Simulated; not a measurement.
**The cluster H₈Pb₃O₇: trial inputs and their diagnosis**

Aim: try 2 inputs for the cluster H₈Pb₃O₇ as typed, read how each ends, and find what has to change.

The runs use an electronic-structure code, Gaussian basis; the settings change from run to run.

4 further runs of the same task are left out: 3 that didn't finish, 1 set aside as unsound or not needed.

## 1. The relaxed structure

The geometry comes from an earlier relaxation with PBE-D4/def2-SVP; it is a stationary point, not always the lowest conformer. Pb takes a core potential in def2 sets; no spin-orbit term is included.

18 atoms, charge 0, spin multiplicity 1.

Atoms are counted from 1 here; the program's logs count them from 0.

Bond lengths: Pb1–O7 2.291 Å, Pb1–O8 2.225 Å, Pb1–O9 2.307 Å, Pb2–O5 2.215 Å, Pb2–O7 2.335 Å, Pb2–O9 2.301 Å, Pb3–O6 2.262 Å, Pb3–O8 2.334 Å, Pb3–O10 2.304 Å, O4–H11 1.079 Å, O4–H12 0.975 Å, O5–H13 1.008 Å, O6–H14 0.978 Å, O7–H15 1.007 Å, O8–H16 1.023 Å, O9–H17 1.019 Å, O10–H18 0.977 Å. Angles: O7–Pb1–O8 94.6°, O7–Pb1–O9 79.1°, O8–Pb1–O9 94.6°, O5–Pb2–O7 92.0°, O5–Pb2–O9 93.1°, O7–Pb2–O9 78.3°, O6–Pb3–O8 67.7°, O6–Pb3–O10 89.1°, O8–Pb3–O10 90.2°, H11–O4–H12 107.1°, Pb2–O5–H13 104.0°, Pb3–O6–H14 108.4°, Pb1–O7–Pb2 99.4°, Pb1–O7–H15 107.5°, Pb2–O7–H15 103.6°, Pb1–O8–Pb3 132.4°, Pb1–O8–H16 112.7°, Pb3–O8–H16 81.1° and more.

## 2. Input 1

Input file in.yaml:

```yaml
crystal:
  periodic: [false, false, false]
  atoms:
    - {symbol: Pb, position_ang: [-0.288755, 2.604203, -0.478714]}
    - {symbol: Pb, position_ang: [1.875460, 0.438033, -2.229942]}
    - {symbol: Pb, position_ang: [-1.294374, -0.970300, 1.423669]}
    - {symbol: O, position_ang: [-1.211325, -1.131352, -1.350045]}
    - {symbol: O, position_ang: [1.232134, -1.550415, -1.496306]}
    - {symbol: O, position_ang: [-1.049223, 0.448735, 3.168222]}
    - {symbol: O, position_ang: [-0.325185, 1.215518, -2.300758]}
    - {symbol: O, position_ang: [-1.531516, 1.263807, 0.790372]}
    - {symbol: O, position_ang: [1.658879, 1.410148, -0.155269]}
    - {symbol: O, position_ang: [0.975811, -0.844202, 1.048578]}
    - {symbol: H, position_ang: [-0.186424, -1.441105, -1.482688]}
    - {symbol: H, position_ang: [-1.770783, -1.794378, -1.794638]}
    - {symbol: H, position_ang: [1.308852, -1.478002, -0.494323]}
    - {symbol: H, position_ang: [-0.093459, 0.560053, 3.344787]}
    - {symbol: H, position_ang: [-0.869968, 0.405835, -2.052811]}
    - {symbol: H, position_ang: [-1.363785, 1.400492, 1.790119]}
    - {symbol: H, position_ang: [1.445460, 0.617817, 0.449505]}
    - {symbol: H, position_ang: [1.488232, -1.154877, 1.820254]}
basis:
  gaussian: {orbitals: def2-mTZVPP}
magnetization: {spin_polarized: true, initial_magnetization: 2}
hamiltonian: {xc: {name: PBE-QIDH}}
scf: {omitted_lower_state_checks: [starts]}
output: {forces: true}
```

Launch:

```bash
$ dft run in.yaml --threads 4 --pin off --events-out ev --progress --plain --max-ram 6963MiB
```

Output:

```text
Functional definition: PBE-QIDH
  name "PBE-QIDH"
  cite "Brémond, Sancho-García, Pérez-Jiménez & Adamo, J. Chem. Phys. 141, 031101 (2014) doi:10.1063/1.4890314"
  cite "Perdew, Burke & Ernzerhof, Phys. Rev. Lett. 77, 3865 (1996) doi:10.1103/PhysRevLett.77.3865"
  parameter a = 3^(-1/3)
  parameter c = 1/3
  exchange = (1 - a)*pbe_x + a*exact_x
  correlation = (1 - c)*pbe_c + c*(mp2_os + mp2_ss)
these checks for a lower state are left out or cut short: starts
3152 factors; integrals over basis functions are off by at most 1.3e-3 eV
mean field evaluation 1: about -30126.7625 eV, gradient 7.2e1 eV
mean field evaluation 2: about -30126.7667 eV, gradient 7.2e1 eV
mean field evaluation 4: about -30145.5693 eV, gradient 5.8e0 eV
mean field evaluation 8: about -30146.0665 eV, gradient 8.7e-1 eV
mean field evaluation 16: about -30146.1891 eV, gradient 1.0e-1 eV
mean field evaluation 32: about -30146.1907 eV, gradient 4.6e-3 eV
mean field -30146.19069212 eV, -1107.8520741136 hartree, gradient 7.5e-6 eV, S^2 2.026383; 0 other end points of the search recorded, 0 dependent functions left out
19 core orbitals not correlated: weight in the atoms' cores, before any rotation towards them, 1.000 or more for the frozen orbitals, at most 0.000 for the correlated occupied ones
reference -30146.19071248 eV, -1107.8520748615 hartree; 47, 45 occupied and 250, 252 virtual orbitals, 3152 factors
second order -62.85475255 eV of doubles, -0.00000000 eV of singles
the calculation of the forces begins
Error: SIGTERM received: run cancelled behind 58 evaluations of the mean field
```

Wall time 8 min (4 threads of Arm Neoverse N1, shared host).

Diagnosis: The job was cancelled at its limit on wall time, after 58 evaluations of the mean field. It gives no final result. The size of the job: 18 atoms, 316 basis functions. Fix: allow more time or more cores. 

## 3. Input 2

Input file in.yaml:

```yaml
crystal:
  periodic: [false, false, false]
  atoms:
    - {symbol: Pb, position_ang: [-0.288755, 2.604203, -0.478714]}
    - {symbol: Pb, position_ang: [1.875460, 0.438033, -2.229942]}
    - {symbol: Pb, position_ang: [-1.294374, -0.970300, 1.423669]}
    - {symbol: O, position_ang: [-1.211325, -1.131352, -1.350045]}
    - {symbol: O, position_ang: [1.232134, -1.550415, -1.496306]}
    - {symbol: O, position_ang: [-1.049223, 0.448735, 3.168222]}
    - {symbol: O, position_ang: [-0.325185, 1.215518, -2.300758]}
    - {symbol: O, position_ang: [-1.531516, 1.263807, 0.790372]}
    - {symbol: O, position_ang: [1.658879, 1.410148, -0.155269]}
    - {symbol: O, position_ang: [0.975811, -0.844202, 1.048578]}
    - {symbol: H, position_ang: [-0.186424, -1.441105, -1.482688]}
    - {symbol: H, position_ang: [-1.770783, -1.794378, -1.794638]}
    - {symbol: H, position_ang: [1.308852, -1.478002, -0.494323]}
    - {symbol: H, position_ang: [-0.093459, 0.560053, 3.344787]}
    - {symbol: H, position_ang: [-0.869968, 0.405835, -2.052811]}
    - {symbol: H, position_ang: [-1.363785, 1.400492, 1.790119]}
    - {symbol: H, position_ang: [1.445460, 0.617817, 0.449505]}
    - {symbol: H, position_ang: [1.488232, -1.154877, 1.820254]}
basis:
  gaussian: {orbitals: def2-mTZVP}
hamiltonian: {xc: {name: HF}}
correlation: {method: mp2, frozen_orbitals: {Pb: 9}}
scf: {lower_state_search: full}
output: {forces: true}
```

Same command.

Output:

```text
Functional definition: HF
  name "HF"
  cite "Fock, Z. Phys. 61, 126 (1930) doi:10.1007/BF01340294"
  parent pbe
  exchange = exact_x
  correlation = 0
Error: "frozen_orbitals" has no count for O
```

It took 0.1 s on 4 threads of Arm Neoverse N1, shared host.

Diagnosis: The program refused the input. Frozen orbitals are typed for one element alone, and the program wants a count for each. Fix: leave frozen_orbitals out, or give every element a count that its core really has.

## 4. Summary

| input | level | ended | cause | time |
| --- | --- | --- | --- | --- |
| 1 | PBE-QIDH/def2-mTZVPP | timeout | the time limit | 8 min |
| 2 | MP2/def2-mTZVP | refused | frozen orbitals are typed for one element alone, and the program wants a count for each | 0.1 s |

**Reading.** 1 timeout, 1 refused. A refusal costs next to no computing time.
